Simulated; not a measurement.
**SiO2 (Quartz): a single-point run**

Wanted: field gradients for SiO2 (Quartz).

Method: DFT, PBE, plane-wave PAW, default files, scalar-relativistic, frozen cores.

## 1. Starting point

The structure is trigonal, space group P3_121 (No. 152). The conventional cell has a = 4.775 Å, b = 4.775 Å, c = 5.305 Å, α = 90.00°, β = 90.00°, γ = 120.00°. Around Si (site symmetry 2) lie 4 O at 1.60 to 1.61 Å. O (site symmetry 1) has 2 Si at 1.60 to 1.61 Å as nearest neighbours.

Coordinates:

```
Si O
1.0
     4.77500    0.00000    0.00000
    -2.38750    4.13527    0.00000
     0.00000    0.00000    5.30460
Si O
3 6
Direct
  0.45700 0.00000 0.83333
  0.00000 0.45700 0.16667
  0.54300 0.54300 0.50000
  0.40800 0.28810 0.73003
  0.28810 0.40800 0.26997
  0.71190 0.11990 0.06337
  0.59200 0.88010 0.60330
  0.88010 0.59200 0.39670
  0.11990 0.71190 0.93663
```

## 2. The run

File input.yaml:

```yaml
crystal:
  lattice:
    - [4.775, 0.0, 0.0]
    - [-2.3875, 4.1352713031, 0.0]
    - [0.0, 0.0, 5.3046]
  atoms:
    - { symbol: Si, position: [0.457, 0.0, 0.8333333333] }
    - { symbol: Si, position: [0.0, 0.457, 0.1666666667] }
    - { symbol: Si, position: [0.543, 0.543, 0.5] }
    - { symbol: O, position: [0.408, 0.2881, 0.7300335] }
    - { symbol: O, position: [0.2881, 0.408, 0.2699665] }
    - { symbol: O, position: [0.7119, 0.1199, 0.0633668333] }
    - { symbol: O, position: [0.592, 0.8801, 0.6032998333] }
    - { symbol: O, position: [0.8801, 0.592, 0.3967001667] }
    - { symbol: O, position: [0.1199, 0.7119, 0.9366331667] }
kpoints:
  mp_grid: { grid: [7, 6, 7] }
scf:
  occupations: { method: fermi_dirac, width: 0.02 }
  max_iter: 60
hamiltonian:
  xc: pbe
  pseudopotentials: { kind: paw, frozen_core: stored }
output:
  forces: true
  stress: true
  populations: true
  efg: { quadrupole_moments_barn: { O: -0.02558 } }
```

Launch:

```console
> dft run input.yaml --threads 4 --pin off --max-ram 8192MiB --backend cpu --events-out ev --progress --plain --runs-dir out
```

What it wrote:

```text
Warning: crystal.symmetry: narrowed to the stabiliser of the k-point mesh — unitary ops 6 → 1; excluded 5 operations that carry a point of the 7×6×7 mesh (shift [0, 0, 0]) off the mesh (the run samples exactly the mesh kpoints.mp_grid names, as under crystal.symmetry.detect: false, and its converged state has the mesh's symmetry, not the crystal's; ε∞, the Born charges and the force constants of a linear response (`dielectric:` by the response, `phonons.method: dfpt`) are averaged over those of the crystal's operations that the state keeps within a tolerance, where `mesh_tensors`, `unaveraged_element` or `gamma_mean_max_change_ev_ang2` stands beside them; a row that `dielectric.field_direction` solves alone is averaged likewise, with nothing beside; a Γ-centred mesh of equal divisions is mapped onto itself by every operation and keeps the whole group, as does a half-shifted one under kpoints.further_shifts: images)
Warning: RAYON_NUM_THREADS=4 ignored (pool sized by the plan → 4); use --threads N
Engine: dft, x86_64-unknown-linux-gnu
Pseudopotentials: kind: paw
Pseudopotential: Si, paw, valence charge 4, recommended cutoff 420 eV (normal), Si.paw
Pseudopotential: O, paw, valence charge 6, recommended cutoff 420 eV (normal), O.paw
Functional definition: PBE
  parameter kappa = 0.804
  parameter beta = 0.06672455060314922
  exchange = pbe_x(kappa = kappa, mu = beta*pi^2/3)
  correlation = pbe_c(beta = beta)
Crystal: 9 atoms, lattice volume = 104.744 Å³
Basis set: ecut = 420 eV, 2003 PW (Γ), exchange–correlation on 64×64×72 points (8 copies of the dense FFT grid, shifted against one another)
Bands: 33, of which v1, the nominal top of the filled ones, is band 24 counted from 1 (23 counted from 0)
Symmetry: 1 space group operations
k-points: 148 of 294 (time reversal used)
Non-local potential: Si, projectors of the file, l = 0: 2, l = 1: 2, l = 2: 2
Non-local potential: O, projectors of the file, l = 0: 2, l = 1: 2, l = 2: 1
PAW form: soft (Blöchl's): semilocal exchange-correlation on the pseudo side does not see the compensation charge
PAW one-centre angular grid: Si, 110 points (default); XC on 64 Gauss nodes
PAW one-centre angular grid: O, 110 points (default); XC on 64 Gauss nodes
Initial density: superposition of atomic densities (neutral atoms: chi_scale 0, normalization atom), corrected by the library's trained network
Initial wavefunctions: pseudopotential atomic-orbital guess
Functional: x = pbe(κ = 0.804, μ = 0.2195149727645171), c = pbe(β = 0.06672455060314922)
SCF iter   1: F=—  HF=-5321.904342 eV  |F-HF|=—  |Δ(HF+E_count)|=         —  Δρ=1.17e-3  dr2=4.57e-4  ethr=1.77e-3  ⟨swp⟩=7.0  Hψ=25630  notcnv=0  defer=21
preconditioner: auto → Resta (q_TF=auto, 2.396 Å⁻¹)  ε∞=3.1  [insulator: Δε(μ)=6.241 eV  Ē_g=17.231 eV  σ=0.020 eV  W_gap=1.00  n_scr=22 (ndim 8)  ℏωp=25.1 eV  f_vac=0.072  D(μ)=0.00/eV (n_scr^D=0)  ε∞_Penn≈3.1]
SCF iter   2: F=—  HF=-5321.907666 eV  |F-HF|=—  |Δ(HF+E_count)|=   3.32e-3  Δρ=6.02e-4  dr2=1.03e-4  ethr=9.53e-7  ⟨swp⟩=3.0  Hψ=12222  notcnv=0  defer=424
SCF iter   3: F=—  HF=-5321.908198 eV  |F-HF|=—  |Δ(HF+E_count)|=   5.32e-4  Δρ=2.20e-4  dr2=1.83e-5  ethr=2.14e-7  ⟨swp⟩=2.0  Hψ=7788  notcnv=0  defer=424
SCF iter   4: F=—  HF=-5321.908297 eV  |F-HF|=—  |Δ(HF+E_count)|=   9.88e-5  Δρ=5.22e-5  dr2=1.87e-6  ethr=3.80e-8  ⟨swp⟩=2.0  Hψ=8011  notcnv=0  defer=424
SCF iter   5: F=—  HF=-5321.908299 eV  |F-HF|=—  |Δ(HF+E_count)|=   2.21e-6  Δρ=2.38e-5  dr2=3.74e-7  ethr=3.89e-9  ⟨swp⟩=2.0  Hψ=7123  notcnv=0  defer=424
SCF iter   6: F=-5321.908300 eV  HF=-5321.908300 eV  |F-HF|=1.12e-8  |Δ(HF+E_count)|=   7.63e-7  Δρ=3.10e-6  dr2=7.19e-9  ethr=2.08e-10  ⟨swp⟩=11.1  Hψ=23341  notcnv=0
SCF 1 converged in 6 iterations: F = -5321.908300 eV  dr2 = 7.19e-9
SCF converged after 6 iterations
Free energy (F): -5321.908300 eV
Harris-Foulkes:  -5321.908300 eV  (|F-HF|=1.12e-8)
Internal energy: -5321.908300 eV  (E = F + TS)
E sigma→0 (E₀):  -5321.908300 eV
Fermi energy:    6.442208 eV
--- Per-component energies (eV) ---
  E_band       = -167.664407
  E_kinetic    = 1213.732160
  E_local      = -2768.683100  (includes V_loc(G=0)·N_el)
  E_nonlocal   = 362.297116
  E_hartree    = 984.808322
  E_xc         = -614.966466
  E_vxc        = -714.134279  (∫ρ·V_xc dr)
  E_paw        = -2494.411143  (= ΣΔE_a)
  E_vpaw       = -230.509317  (= ΣTr[D̂ρ^β])
  E_aug_tail   = 0.015661  (compensation charges beyond the density's cutoff)
  E_ewald      = -2004.700850
  E_smearing   = -0.000000  (= −TS)
  E_closure    = -0.000000  (closes the sum)
  Σ components = -5321.908300   (vs F -5321.908300, Δ=0.00e0)
--- Forces (eV/Å), atoms counted from 1 ---
  atom   1  Si     0.13711902     0.00000625    -0.00000909
  atom   2  Si    -0.06854887     0.11874366    -0.00000082
  atom   3  Si    -0.06855651    -0.11873078    -0.00000136
  atom   4  O     -0.39544913     0.06540080     0.14786112
  atom   5  O      0.25435606    -0.30978054    -0.14785871
  atom   6  O      0.14110725    -0.37518467     0.14785501
  atom   7  O      0.14110810     0.37514984    -0.14786378
  atom   8  O      0.25433185     0.30978133     0.14786154
  atom   9  O     -0.39546636    -0.06538397    -0.14784388
  max |Σ_I F_I| component: 1.92e-6 eV/Å
--- Stress (GPa, compression-positive) ---
       11.029057       0.000044      -0.000021
        0.000044      11.029080      -0.000002
       -0.000021      -0.000009      10.646219
  P = ⅓ Tr σ = 10.9015 GPa (109.015 kbar)
--- PAW observables at the nuclei: V_zz in 10²¹ V/m², potentials from the cell's mean, atoms counted from 1 ---
  atom   1  Si V_zz =    -0.750652   η = 0.7203   by run symmetry: allowed
            electrostatic potential = -1356.135603 V   contact ρ = none
  atom   2  Si V_zz =    -0.750655   η = 0.7203   by run symmetry: allowed
            electrostatic potential = -1356.135606 V   contact ρ = none
  atom   3  Si V_zz =    -0.750651   η = 0.7202   by run symmetry: allowed
            electrostatic potential = -1356.135599 V   contact ρ = none
  atom   4  O  V_zz =    +8.863941   η = 0.2778   by run symmetry: allowed   C_q = -5.4825 MHz
            electrostatic potential = -620.290665 V   contact ρ = none
  atom   5  O  V_zz =    +8.863945   η = 0.2778   by run symmetry: allowed   C_q = -5.4825 MHz
            electrostatic potential = -620.290674 V   contact ρ = none
  atom   6  O  V_zz =    +8.863859   η = 0.2778   by run symmetry: allowed   C_q = -5.4825 MHz
            electrostatic potential = -620.290504 V   contact ρ = none
  atom   7  O  V_zz =    +8.863976   η = 0.2778   by run symmetry: allowed   C_q = -5.4826 MHz
            electrostatic potential = -620.290645 V   contact ρ = none
  atom   8  O  V_zz =    +8.863998   η = 0.2778   by run symmetry: allowed   C_q = -5.4826 MHz
            electrostatic potential = -620.290675 V   contact ρ = none
  atom   9  O  V_zz =    +8.863857   η = 0.2778   by run symmetry: allowed   C_q = -5.4825 MHz
            electrostatic potential = -620.290517 V   contact ρ = none
--- Band table (eV; the first three rows and the last of 148) ---
  k-point 0: bands = ["-16.2398", "-14.6103", "-14.6103", "-13.9161", "-13.9161", "-13.8708", "-4.7195", "-4.7195", "-2.1657", "-1.9573", "-1.8452", "-1.8452", "0.2342", "0.2342", "0.6883", "0.8578", "1.9067", "1.9067", "2.0549", "2.2415", "2.2439", "2.2439", "3.0726", "3.0726", "9.5360", "12.7277", "12.7277", "13.7087", "13.7087", "14.6653", "15.3712", "15.6479", "15.6479"]
  k-point 1: bands = ["-16.1957", "-14.9362", "-14.3262", "-13.9243", "-13.9016", "-13.8747", "-5.1897", "-4.1699", "-2.2431", "-1.9948", "-1.9687", "-1.6648", "0.1192", "0.4097", "0.6875", "0.9580", "1.8376", "1.9043", "1.9121", "2.0848", "2.2433", "2.3106", "3.0754", "3.1553", "9.7562", "12.5268", "12.8972", "13.3671", "13.8980", "14.5340", "15.1986", "15.4058", "15.7680"]
  k-point 2: bands = ["-16.0659", "-15.2718", "-14.1148", "-13.9234", "-13.8864", "-13.8854", "-5.5318", "-3.6026", "-2.4175", "-2.1037", "-2.0408", "-1.4801", "0.1562", "0.5302", "0.7205", "1.1511", "1.6051", "1.6475", "1.8905", "1.9031", "2.1410", "2.4982", "3.1602", "3.1612", "10.3455", "12.5064", "12.8131", "12.8261", "14.0204", "14.1560", "15.1591", "15.1844", "15.6213"]
  k-point 147: bands = ["-15.7909", "-15.0705", "-14.5529", "-14.0338", "-13.9823", "-13.9167", "-4.8970", "-3.9322", "-2.6558", "-2.0124", "-1.7753", "-1.3681", "0.0108", "0.4383", "0.5690", "1.0431", "1.2506", "1.7215", "1.8916", "2.0736", "2.3717", "2.5697", "2.9975", "3.2170", "11.4740", "12.7985", "13.1491", "13.5025", "13.7746", "14.2195", "14.5302", "15.0226", "15.4847"]
--- Löwdin populations: 9 sites ---
  site symbol       q [e]
     0     Si      2.2061
     1     Si      2.2061
     2     Si      2.2061
     3      O      6.7880
     4      O      6.7880
     5      O      6.7880
     6      O      6.7880
     7      O      6.7880
     8      O      6.7880
  spilling = 0.013616 (of n_electrons = 48.000000)
```

It took 18 s on 4 threads of Intel Xeon Platinum 8259CL at 2.50GHz (Skylake/Cascade Lake), shared host; peak memory 0.72 GiB.

## 3. Can this be trusted?

The run converged and reported no error, with warnings (symmetry narrowed by mesh). Its log warns: «crystal.symmetry: narrowed to the stabiliser of the k-point mesh — unitary ops 6 → 1; excluded 5 operations that carry a point of the 7×6×7 mesh (shift [0, 0 ...»

Look at the input: kpoints.mp_grid.grid is [7, 6, 7]. The risk: uneven k-mesh. It still converged here, which does not make the setting sound.

Run again and compare: set kpoints.mp_grid.grid to [7, 7, 6].

## 4. Second run, to compare

Other changes include scf.max_iter, output requests.

Edit input.yaml of step 2 so:

```diff
@@ -16,6 +16,5 @@
 kpoints:
-  mp_grid: { grid: [7, 6, 7] }
+  mp_grid: { grid: [7, 7, 6] }
 scf:
   occupations: { method: fermi_dirac, width: 0.02 }
-  max_iter: 60
 hamiltonian:
@@ -28 +27,5 @@
   efg: { quadrupole_moments_barn: { O: -0.02558 } }
+  write_density: true
+  write_potential: true
+  elf: true
+  volumetric_format: npy
```

Launch:

```console
> dft run input.yaml --threads 4 --pin off --max-ram 8192MiB --backend cpu --events-out ev --progress --plain --runs-dir out
```

The main lines of its log:

```text
[...]
Basis set: ecut = 420 eV, 2003 PW (Γ), exchange–correlation on 64×64×72 points (8 copies of the dense FFT grid, shifted against one another)
[...]
k-points: 40 of 294 (time reversal used)
[...]
SCF iter   1: F=—  HF=-5321.904377 eV  |F-HF|=—  |Δ(HF+E_count)|=         —  Δρ=1.17e-3  dr2=4.59e-4  ethr=1.77e-3  ⟨swp⟩=7.0  Hψ=6900  notcnv=0  defer=4
preconditioner: auto → Resta (q_TF=auto, 2.396 Å⁻¹)  ε∞=3.1  [insulator: Δε(μ)=6.246 eV  Ē_g=17.231 eV  σ=0.020 eV  W_gap=1.00  n_scr=22 (ndim 8)  ℏωp=25.1 eV  f_vac=0.072  D(μ)=0.00/eV (n_scr^D=0)  ε∞_Penn≈3.1]
SCF iter   2: F=—  HF=-5321.907720 eV  |F-HF|=—  |Δ(HF+E_count)|=   3.34e-3  Δρ=6.04e-4  dr2=1.05e-4  ethr=9.57e-7  ⟨swp⟩=3.0  Hψ=3349  notcnv=0  defer=122
[...]
SCF iter   5: F=—  HF=-5321.908351 eV  |F-HF|=—  |Δ(HF+E_count)|=   2.40e-6  Δρ=2.37e-5  dr2=3.73e-7  ethr=3.81e-9  ⟨swp⟩=2.0  Hψ=1918  notcnv=0  defer=122
SCF iter   6: F=-5321.908352 eV  HF=-5321.908352 eV  |F-HF|=1.16e-8  |Δ(HF+E_count)|=   7.62e-7  Δρ=2.92e-6  dr2=6.49e-9  ethr=2.08e-10  ⟨swp⟩=15.5  Hψ=10299  notcnv=0
[...]
SCF converged after 6 iterations
Free energy (F): -5321.908352 eV
[...]
E sigma→0 (E₀):  -5321.908352 eV
Fermi energy:    6.442789 eV
[...]
  P = ⅓ Tr σ = 10.9016 GPa (109.016 kbar)
[...]
```

Wall time 5.6 s (4 threads of Intel Xeon Platinum 8259CL at 2.50GHz (Skylake/Cascade Lake), shared host); peak memory 0.48 GiB.

The printed gradients, by site:

| site | atoms | first shell | V_zz (10²¹ V/m²) | η | C_Q (MHz) |
| --- | --- | --- | --- | --- | --- |
| Si | 1, 2, 3 | 4 O at 1.60–1.61 Å | -0.75 | 0.72 | – |
| O | 4, 5, 6, 7, … | 2 Si at 1.60–1.61 Å, angle 137° | 8.86 | 0.28 | -5.48 (¹⁷O) |

C_Q = eQV_zz/h, which is 24.18 MHz for Q = 1 b and V_zz = 10²¹ V/m²; η = (V_xx − V_yy)/V_zz. Q values from Pyykkö, Mol. Phys. 116, 1328 (2018). A dash under C_Q marks elements without a common quadrupolar isotope.

| run | ending | energy change | pressure (GPa) | gap (eV) | force (eV/Å) | cycles | time |
| --- | --- | --- | --- | --- | --- | --- | --- |
| first try | converged | 0.0 meV/atom | 10.9 | 6.24 | 0.43 | 6 | 18 s |
| second try | converged | 0 | 10.9 | 6.24 | 0.43 | 6 | 5.6 s |

## 5. Summary of results

```
                           quantity                    value
                          first try  converged, 6 SCF cycles
                 setting under test   mp_grid.grid [7, 6, 7]
                         second try  converged, 6 SCF cycles
energy (zero set by the potentials)            -5321.9084 eV
                           pressure                10.90 GPa
                    gap on the mesh                  6.24 eV
                      largest force               0.427 eV/Å
               largest V_zz in size    8.86 × 10²¹ V/m² at O
```

What this shows: Both runs end at the same energy: the doubtful setting did not spoil the result here. The largest force in the second run is 0.427 eV/Å, so the atoms are not at their relaxed places.

These are semilocal Kohn-Sham gaps, which aren't the measured quantity. Such gaps usually fall short of the measured ones.
